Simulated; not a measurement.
**Molecular dynamics of YAl4Ni**

Input file:

```yaml
crystal:
  lattice:
    - [2.089458, -7.925581, 0.0]
    - [2.089458, 7.925581, 0.0]
    - [0.0, 0.0, 6.773949]
  atoms:
    - { symbol: "Y", position: [0.40288554, 0.22654854, 0.36213968] }
    - { symbol: "Y", position: [0.32166054, 0.61577949, 0.77046851] }
    - { symbol: Al, position: [-0.09744123, 0.53301729, 1.03696141] }
    - { symbol: Al, position: [0.9093344, 0.2228985, 0.08494875] }
    - { symbol: Al, position: [0.76147932, 0.14390112, 0.4307698] }
    - { symbol: Al, position: [0.15407868, 0.76674399, 0.58205298] }
    - { symbol: Al, position: [-0.07372397, -0.01672721, 0.47463765] }
    - { symbol: Al, position: [0.068162, 0.01818746, 0.04748169] }
    - { symbol: Al, position: [0.73072113, 0.6086416, 0.76663261] }
    - { symbol: Al, position: [0.37964453, 0.5529948, 0.25181767] }
    - { symbol: Ni, position: [0.62318192, 0.21480335, 0.74405119] }
    - { symbol: Ni, position: [0.40753641, 0.82682135, 0.18108677] }
basis:
  ecutwfc: 420.0
kpoints:
  mp_grid: { grid: [3, 3, 2] }
hamiltonian:
  xc: pbe
  dispersion: d3bj
scf:
  occupations: { method: fermi_dirac, width: 0.36 }
  lower_state_search: "off"
md:
  timestep: 1.5
  n_steps: 50
  ensemble: npt_langevin
  temperature: 2940.0
  initial_velocities: maxwell_boltzmann
  seed: 755836
  friction: 0.02
  pressure: 5.0
  fix_cell: [shape]
```

Command:

```bash
$ dft run input.yaml --threads 1 --pin off --max-ram 3072MiB --backend cpu --events-out ev --progress --plain --runs-dir out
```

It goes on from the last frame of an earlier run, with new velocities.

Output, in part (step lines):

```
md step     0: t =     0.00 fs  T =  2695.0 K  F+E_penalty+E_count = -23680.95695787 eV  E_kin = 4.180268 eV  conserved = -23671.14654591 eV  P_inst = 7.4962 GPa  V = 224.3555 Å³  selection 1  (9 SCF iters)
[... lines left out ...]
```

The steps, from the saved trajectory:

| time (fs) | T (K) | potential energy less start (eV) | conserved less start (meV/atom) | P (GPa) | volume (Å³) |
| --- | --- | --- | --- | --- | --- |
| 0.0 | 2695 | 0.000 | 0.00 | 7.5 | 224.4 |
| 1.5 | 3036 | -0.114 | -0.03 | 7.6 | 224.4 |
| 3.0 | 3004 | -0.251 | 0.01 | 7.4 | 224.5 |
| 4.5 | 3011 | -0.396 | -0.03 | 7.1 | 224.7 |
| 6.0 | 3094 | -0.545 | -0.10 | 6.9 | 225.0 |
| 7.5 | 3059 | -0.687 | -0.16 | 6.6 | 225.2 |
| 9.0 | 3044 | -0.821 | -0.13 | 6.3 | 225.5 |
| 10.5 | 3593 | -0.961 | -0.20 | 6.3 | 225.8 |
| 12.0 | 3628 | -1.100 | -0.29 | 5.9 | 226.1 |
| 13.5 | 4068 | -1.222 | -0.34 | 5.9 | 226.5 |
| 15.0 | 4482 | -1.322 | -0.37 | 5.8 | 226.8 |
| 16.5 | 4406 | -1.407 | -0.37 | 5.4 | 227.1 |
| 18.0 | 4274 | -1.467 | -0.38 | 4.9 | 227.5 |
| 19.5 | 3783 | -1.480 | -0.31 | 4.3 | 227.8 |
| 21.0 | 4042 | -1.444 | -0.34 | 4.3 | 228.0 |
| 22.5 | 3795 | -1.375 | -0.28 | 4.0 | 228.1 |
| 24.0 | 3778 | -1.297 | -0.27 | 3.9 | 228.3 |
| 25.5 | 3639 | -1.205 | -0.23 | 3.8 | 228.4 |
| 27.0 | 3803 | -1.075 | -0.23 | 4.0 | 228.6 |
| 28.5 | 3720 | -0.906 | -0.20 | 4.1 | 228.8 |
| 30.0 | 3357 | -0.738 | -0.11 | 3.9 | 229.0 |
| 31.5 | 3352 | -0.599 | -0.12 | 4.0 | 229.1 |
| 33.0 | 3769 | -0.472 | -0.21 | 4.4 | 229.3 |
| 34.5 | 3530 | -0.354 | -0.10 | 4.3 | 229.6 |
| 36.0 | 3415 | -0.289 | -0.14 | 4.2 | 229.9 |
| 37.5 | 3639 | -0.242 | -0.13 | 4.2 | 230.2 |
| 39.0 | 3509 | -0.183 | -0.13 | 4.0 | 230.7 |
| 40.5 | 3375 | -0.138 | -0.12 | 3.8 | 231.2 |
| 42.0 | 3040 | -0.095 | -0.10 | 3.4 | 231.8 |
| 43.5 | 3012 | -0.057 | -0.10 | 3.1 | 232.5 |
| 45.0 | 2876 | -0.009 | -0.13 | 2.8 | 233.2 |
| 46.5 | 3031 | 0.057 | -0.10 | 2.8 | 234.0 |
| 48.0 | 3261 | 0.108 | -0.06 | 2.8 | 234.7 |
| 49.5 | 3192 | 0.149 | -0.03 | 2.5 | 235.4 |
| 51.0 | 4001 | 0.155 | -0.08 | 2.9 | 236.2 |
| 52.5 | 4061 | 0.126 | -0.12 | 2.7 | 236.8 |
| 54.0 | 4121 | 0.068 | -0.14 | 2.5 | 237.5 |
| 55.5 | 3922 | -0.001 | -0.14 | 2.1 | 238.2 |
| 57.0 | 4425 | -0.082 | -0.25 | 2.2 | 238.9 |
| 58.5 | 4628 | -0.194 | -0.38 | 2.0 | 239.6 |
| 60.0 | 4792 | -0.288 | -0.44 | 1.9 | 240.3 |
| 61.5 | 4912 | -0.338 | -0.38 | 1.8 | 241.0 |
| 63.0 | 4207 | -0.364 | -0.26 | 1.1 | 241.6 |
| 64.5 | 4261 | -0.386 | -0.26 | 1.0 | 242.3 |
| 66.0 | 4251 | -0.403 | -0.22 | 0.9 | 243.0 |
| 67.5 | 4392 | -0.390 | -0.25 | 0.9 | 243.8 |
| 69.0 | 4532 | -0.356 | -0.35 | 0.9 | 244.5 |
| 70.5 | 4108 | -0.308 | -0.35 | 0.6 | 245.4 |
| 72.0 | 3948 | -0.245 | -0.31 | 0.5 | 246.3 |
| 73.5 | 3490 | -0.172 | -0.22 | 0.1 | 247.3 |
| 75.0 | 3711 | -0.103 | -0.24 | 0.3 | 248.2 |

All steps were run. The conserved energy stayed within 0.44 meV per atom of its start (net change -0.24 meV per atom), so the integration is sound. The mean temperature of the second half is 32 % above the set value. A run of 0.075 ps of so small a system gives no equilibrium averages. Spin polarisation was left off. Limits of this set-up: coarse k mesh, magnetic elements without spin. The cell's volume went from 224 to 248 Å³.

Mean squared displacements from the first frame to the last, about the centre of mass, the cell's change included: Y 0.33 Å², Al 0.87 Å², Ni 0.63 Å².

Last frame:

```xyz
12
Lattice="2.1610 -8.1968 0.0000 2.1610 8.1968 0.0000 0.0000 0.0000 7.0057" Properties=species:S:1:pos:R:3
Y 1.759 -1.907 2.304
Y 1.933 2.185 5.160
Al 1.619 6.063 7.456
Al 2.157 -5.850 1.147
Al 1.880 -5.042 3.414
Al 1.900 5.640 4.849
Al -0.449 -0.187 4.019
Al -0.480 0.061 -0.385
Al 1.823 -1.309 5.867
Al 2.089 1.482 2.169
Ni 1.712 -3.644 5.822
Ni 3.019 4.085 1.252
```

Run time: 8.2 min on 1 thread of Arm Neoverse V2 (shared host), peak memory 0.61 GiB.
